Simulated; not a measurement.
# Al4NF: a trial structure relaxed, part 3 of 3

The task: take a trial cell of Al4NF to zero force and stress.

DFT PBE, scalar-relativistic, plane waves, PAW.

**5. Spin check on a coarse mesh**

input.yaml

```yaml
crystal:
  lattice:
    - [2.6318399368, -3.373076209, 0.0]
    - [2.6318399368, 3.373076209, 0.0]
    - [0.0, 0.0, 5.1269228412]
  atoms:
    - { symbol: Al, position: [0.2351897712, 0.7648102288, 0.0] }
    - { symbol: Al, position: [0.7648102288, 0.2351897712, 0.0] }
    - { symbol: Al, position: [0.0, 0.5, 0.5] }
    - { symbol: Al, position: [0.5, 0.0, 0.5] }
    - { symbol: "N", position: [0.0, 0.0, 0.5], spin: 1.0 }
    - { symbol: F, position: [0.5, 0.5, 0.0], spin: 1.0 }
basis:
  ecutwfc: 420
kpoints:
  mp_grid: { grid: [4, 4, 4] }
hamiltonian:
  xc: pbe
scf:
  occupations: { method: gaussian, width: 0.1 }
  lower_state_search: "off"
output:
  forces: true
  stress: true
  eigenvalues: true
  populations: true
magnetization:
  spin_polarized: true
```

The run is started by

```bash
$ dft run input.yaml --threads 1 --pin off --max-ram 2560MiB --backend cpu --events-out ev --progress --plain --runs-dir out
```

What it wrote (excerpt; [...] marks lines left out):

```text
[...]
SCF converged after 16 iterations
Magnetization: 0.0000 μB (12.0000 up, 12.0000 down)
Absolute magnetization: 0.0000 μB (∫|ρ↑−ρ↓|, with the PAW one-centre terms)
Spin contamination: 0.0000 ħ² per cell (⟨S²⟩ above its minimum at these occupations)
[...]
--- Löwdin populations: 6 sites ---
  site symbol       q [e]    m [muB]
     0     Al      2.6414     0.0000
     1     Al      2.6414     0.0000
     2     Al      2.5765     0.0000
     3     Al      2.5765     0.0000
     4      N      5.8157    -0.0000
     5      F      7.4808    -0.0000
  spilling = 0.011146 (of n_electrons = 24.000000)
```

Run time: 17 s. Hardware: 1 thread of Intel Xeon at 2.50GHz (Skylake/Cascade Lake), shared host; peak memory 0.39 GiB.

By site:

```csv
atom,Löwdin electrons
Al1,2.64
Al2,2.64
Al3,2.58
Al4,2.58
N5,5.82
F6,7.48
```

The Löwdin counts miss 0.27 of the 24 electrons, which the atomic orbitals do not span, so they are no charges.

The same cell is solved with trial moments on F and N. The largest site moment that stays is 0.00 μB and the cell's total 0.00 μB. The workflow keeps spin only above 0.25 μB on a site, so the next run goes without spin.

**6. Relaxation on the finer mesh**

The end of the coarse run is made exact in the group found at a tolerance of 0.06 Å and reduced to its primitive cell.

input.yaml

```yaml
crystal:
  lattice:
    - [2.6318399368, -3.373076209, 0.0]
    - [2.6318399368, 3.373076209, 0.0]
    - [0.0, 0.0, 5.1269228412]
  atoms:
    - { symbol: Al, position: [0.2351897712, 0.7648102288, 0.0] }
    - { symbol: Al, position: [0.7648102288, 0.2351897712, 0.0] }
    - { symbol: Al, position: [0.0, 0.5, 0.5] }
    - { symbol: Al, position: [0.5, 0.0, 0.5] }
    - { symbol: "N", position: [0.0, 0.0, 0.5] }
    - { symbol: F, position: [0.5, 0.5, 0.0] }
basis:
  ecutwfc: 420
kpoints:
  mp_grid: { grid: [10, 10, 8] }
hamiltonian:
  xc: pbe
scf:
  occupations: { method: gaussian, width: 0.1 }
output:
  forces: true
  stress: true
  eigenvalues: true
relax:
  adjacent_minimum: "off"
  f_tol: 0.01
  max_steps: 80
  cell: { stress_tol: 0.05 }
```

The run is started by

```bash
$ dft run input.yaml --threads 1 --pin off --max-ram 2560MiB --backend cpu --events-out ev --progress --plain --runs-dir out
```

What it wrote (excerpt; [...] marks lines left out):

```text
Warning: RAYON_NUM_THREADS=1 ignored (pool sized by the plan → 1); use --threads N
[...]
Pseudopotentials: kind: paw
Pseudopotential: Al, paw, valence charge 3, recommended cutoff 420 eV (normal), Al.paw
Pseudopotential: N, paw, valence charge 5, recommended cutoff 420 eV (normal), N.paw
Pseudopotential: F, paw, valence charge 7, recommended cutoff 420 eV (normal), F.paw
Functional definition: PBE
[...]
Crystal: 6 atoms, lattice volume = 91.027 Å³
[...]
  cell:  # Å, volume = 90.7780 Å³
    - [2.6302011740034716, -3.372495014852958, 0.0]
    - [2.6302011740034716, 3.372495014852958, 0.0]
    - [0.0, 0.0, 5.116938452473055]
  atoms:
    - { symbol: Al, position: [0.23513831057770052, 0.7648616894222997, 0.0] }
    - { symbol: Al, position: [0.7648616894222997, 0.23513831057770052, 0.0] }
    - { symbol: Al, position: [0.0, 0.5, 0.5] }
    - { symbol: Al, position: [0.5, 0.0, 0.5] }
    - { symbol: N, position: [-2.439269345952873e-35, -2.439269345952873e-35, 0.5] }
    - { symbol: F, position: [0.5, 0.5, 0.0] }
```

Run time: 2.3 min. Hardware: 1 thread of Intel Xeon at 2.50GHz (Skylake/Cascade Lake), shared host; peak memory 0.54 GiB.

The steps of the relaxation:

| step | E - E(step 1) (eV/cell) | largest force component (eV/Å) | pressure (GPa) | volume (Å³) |
| --- | --- | --- | --- | --- |
| 1 | 0.0000 | 0.0013 | -0.18 | 91.03 |
| 2 | -0.0006 | 0.0008 | 0.03 | 90.76 |
| 3 | -0.0006 | 0.0003 | 0.01 | 90.78 |
| 4 | -0.0002 | 0.0003 | 0.00 | 90.78 |

Step 1 is the start. Step 4 repeats the geometry before it on a plane-wave basis chosen anew for that cell, so its energy need not be comparable with the rows above.

Lengths and angles in the start's conventional setting:

|  | before | after | change |
| --- | --- | --- | --- |
| a (Å) | 5.264 | 5.260 | -0.1 % |
| b (Å) | 6.746 | 6.745 | 0.0 % |
| c (Å) | 5.127 | 5.117 | -0.2 % |
| volume (Å³/atom) | 15.17 | 15.13 | -0.3 % |
| shortest distance (Å) | 1.786 | 1.786 | 0.0 % |
| space group (0.01 Å) | Cmmm | Cmmm | same |

The run keeps the 8 symmetry operations of the start, so it could not have lowered the symmetry.

**7. Results**

The summary covers parts 1 to 3. Changes of volume or cell count from the first structure of part 1.

```
                                                              quantity                                                                      value
                                symmetry at the end (tolerance 0.05 Å)                                                  space group Cmmm (No. 65)
                                                     conventional cell  a = 5.260 Å, b = 6.745 Å, c = 5.117 Å, α = 90.00°, β = 90.00°, γ = 90.00°
                                                                volume                                                              15.13 Å³/atom
energy over the elements (uncorrected; H, N, O, F and Cl as molecules)                                                              -0.29 eV/atom
                                                       gap on the mesh                                                               none (metal)
```

**Reading.** The space group Cmmm (No. 65) is kept, and the volume per atom grows by 6.6 % from the first guess. A negative formation energy is needed for stability but isn't enough; other structures and compounds were not set against it here. No finished test with a distortion of lower symmetry is shown, so the end may be a saddle point. A spin-polarised run here lost its starting moments, which speaks against magnetism, though one start doesn't rule it out. Other magnetic orders were not searched.
